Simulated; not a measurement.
# KCoF3 (Pm-3m): Heisenberg exchange couplings

Wanted for KCoF3 (Pm-3m): the Heisenberg exchange couplings.

All numbers are computed with an electronic-structure code through its Python package. Level of theory: DFT LDA, plane waves, PAW.

## (1) The system

It takes space group Pm-3m (No. 221, cubic). The conventional cell has a = 4.071 Å, b = 4.071 Å, c = 4.071 Å, α = 90.00°, β = 90.00°, γ = 90.00°. K (site symmetry m-3m) has 12 F at 2.88 Å in its first shell of neighbours. Around Co (site symmetry m-3m) lie 6 F at 2.04 Å. F (site symmetry 4/mmm) has 2 Co at 2.04 Å and 4 K at 2.88 Å in its first shell of neighbours.

No structure file is read: the coordinates are typed or built in the script.

## (2) Script

The input, run_jij.py:

```python
"""Pair couplings between the moments of KCoF3."""

import dft as az
import numpy as np

lattice = az.Lattice.of(
    (4.071, 0.0, 0.0),
    (0.0, 4.071, 0.0),
    (0.0, 0.0, 4.071),
)
sites = [
    ("K", (0.0, 0.0, 0.0)),
    ("Co", (0.5, 0.5, 0.5)),
    ("F", (0.0, 0.5, 0.5)),
    ("F", (0.5, 0.0, 0.5)),
    ("F", (0.5, 0.5, 0.0)),
]
cell = az.Crystal(lattice=lattice)
for symbol, position in sites:
    cell = cell.atom(symbol, position)
cell = cell.moments(Co=1.8)

job = (
    cell.calculation()
    .spin("collinear")
    .functional("LDA")
    .occupations("fermi_dirac", width=0.1)
    .kpoints(7, center="gamma")
    .eigenstates(nscf_kmesh=(6, 6, 6))
    .exchange_couplings(magnetic=["Co"])
)
couplings = job.run(threads=1).exchange_couplings().to_plain()
for atom in couplings["atoms"]:
    print(atom["site"]["symbol"], atom["role"], "moment", round(atom["moment_mub"], 3), "muB")
shells = {}
for pair in couplings["pairs"]:
    key = (pair["site"], pair["partner"], round(float(np.linalg.norm(pair["displacement_ang"])), 2))
    shells.setdefault(key, []).append(1000 * pair["coupling_ev"])
print("site partner distance (A)  count  mean J (meV)")
for (i, j, d), values in sorted(shells.items(), key=lambda item: item[0][2])[:8]:
    print(f"{i:4d} {j:7d} {d:12.2f} {len(values):6d} {np.mean(values):13.3f}")
print("mean-field order:", couplings["mean_field_order"])
```

## (3) What the engine is handed

The engine receives this input:

```yaml
crystal:
  lattice:
    - [4.071, 0.0, 0.0]
    - [0.0, 4.071, 0.0]
    - [0.0, 0.0, 4.071]
  atoms:
    - { symbol: K, position: [0.0, 0.0, 0.0] }
    - { symbol: Co, position: [0.5, 0.5, 0.5] }
    - { symbol: F, position: [0.0, 0.5, 0.5] }
    - { symbol: F, position: [0.5, 0.0, 0.5] }
    - { symbol: F, position: [0.5, 0.5, 0.0] }
kpoints:
  mp_grid:
    grid: [7, 7, 7]
    shift: [0.0, 0.0, 0.0]
hamiltonian:
  xc: lda
magnetization:
  spin_polarized: true
  per_species:
    Co: 1.8
scf:
  occupations:
    method: fermi_dirac
    width: 0.1
output:
  eigenstates:
    nscf_kmesh:
      grid: [6, 6, 6]
    exchange_couplings:
      magnetic:
        - { species: Co }
```

## (4) Launch

Launch:

```bash
$ python run_jij.py
```

The log of the run:

```text
DeckWarning: basis.ecutwfc = 420 eV, auto-derived from the records' recommended cutoffs: set by K (normal level)
K relaxed moment -0.0 muB
Co magnetic moment 2.96 muB
F relaxed moment 0.012 muB
F relaxed moment 0.012 muB
F relaxed moment 0.012 muB
site partner distance (A)  count  mean J (meV)
   1       1         4.07      6       -18.059
   1       1         5.76     12         0.224
   1       1         7.05      8         0.026
   1       1         8.14      6         1.894
   1       1         9.10     24        -0.029
   1       1         9.97     24        -0.004
   1       1        11.51     12         0.005
   1       1        12.21     30        -0.048
mean-field order: {'temperature_k': 963.410330830125, 'q_frac': [-0.5, -0.5, -0.5]}
```

(Warnings from the package without file and line.)

Run time: 42 s. Hardware: 1 thread of Arm Neoverse V1, shared host; peak memory 0.7 GiB.

## (5) What the engine kept of the run

The report of the run holds:

```csv
item,value
SCF cycles in all,15
k-points solved,20
plane waves,1357
bands,30
valence electrons,47
free energy (eV),-8942.54312
Fermi level (eV),6.694
```

## (6) What came out

```
              quantity                               value
           free energy  -8942.5431 eV (-1788.5086 eV/atom)
       gap on the mesh                                none
moment, net / absolute             3.00 / 3.02 μB per cell
```

In words: The mesh shows no gap. Reading the output:
- The mesh is modest for a metal, so energies can be off by several to tens of meV an atom and pressures by half a GPa or more; differences at equal mesh fare better.
- With one magnetic atom the cell can hold only ferromagnetic order.
- Without a Hubbard U or exact exchange, semilocal functionals often make such 3d compounds metallic or too weakly gapped.
- The couplings are those of E = -sum over i != j of J_ij e_i.e_j for unit vectors, so J > 0 favours parallel moments. Couplings oscillate with the k-mesh and hold for small turns from this magnetic state; mean-field temperatures overestimate ordering, and where the couplings favour a wavevector other than zero the state started from isn't the stable order.
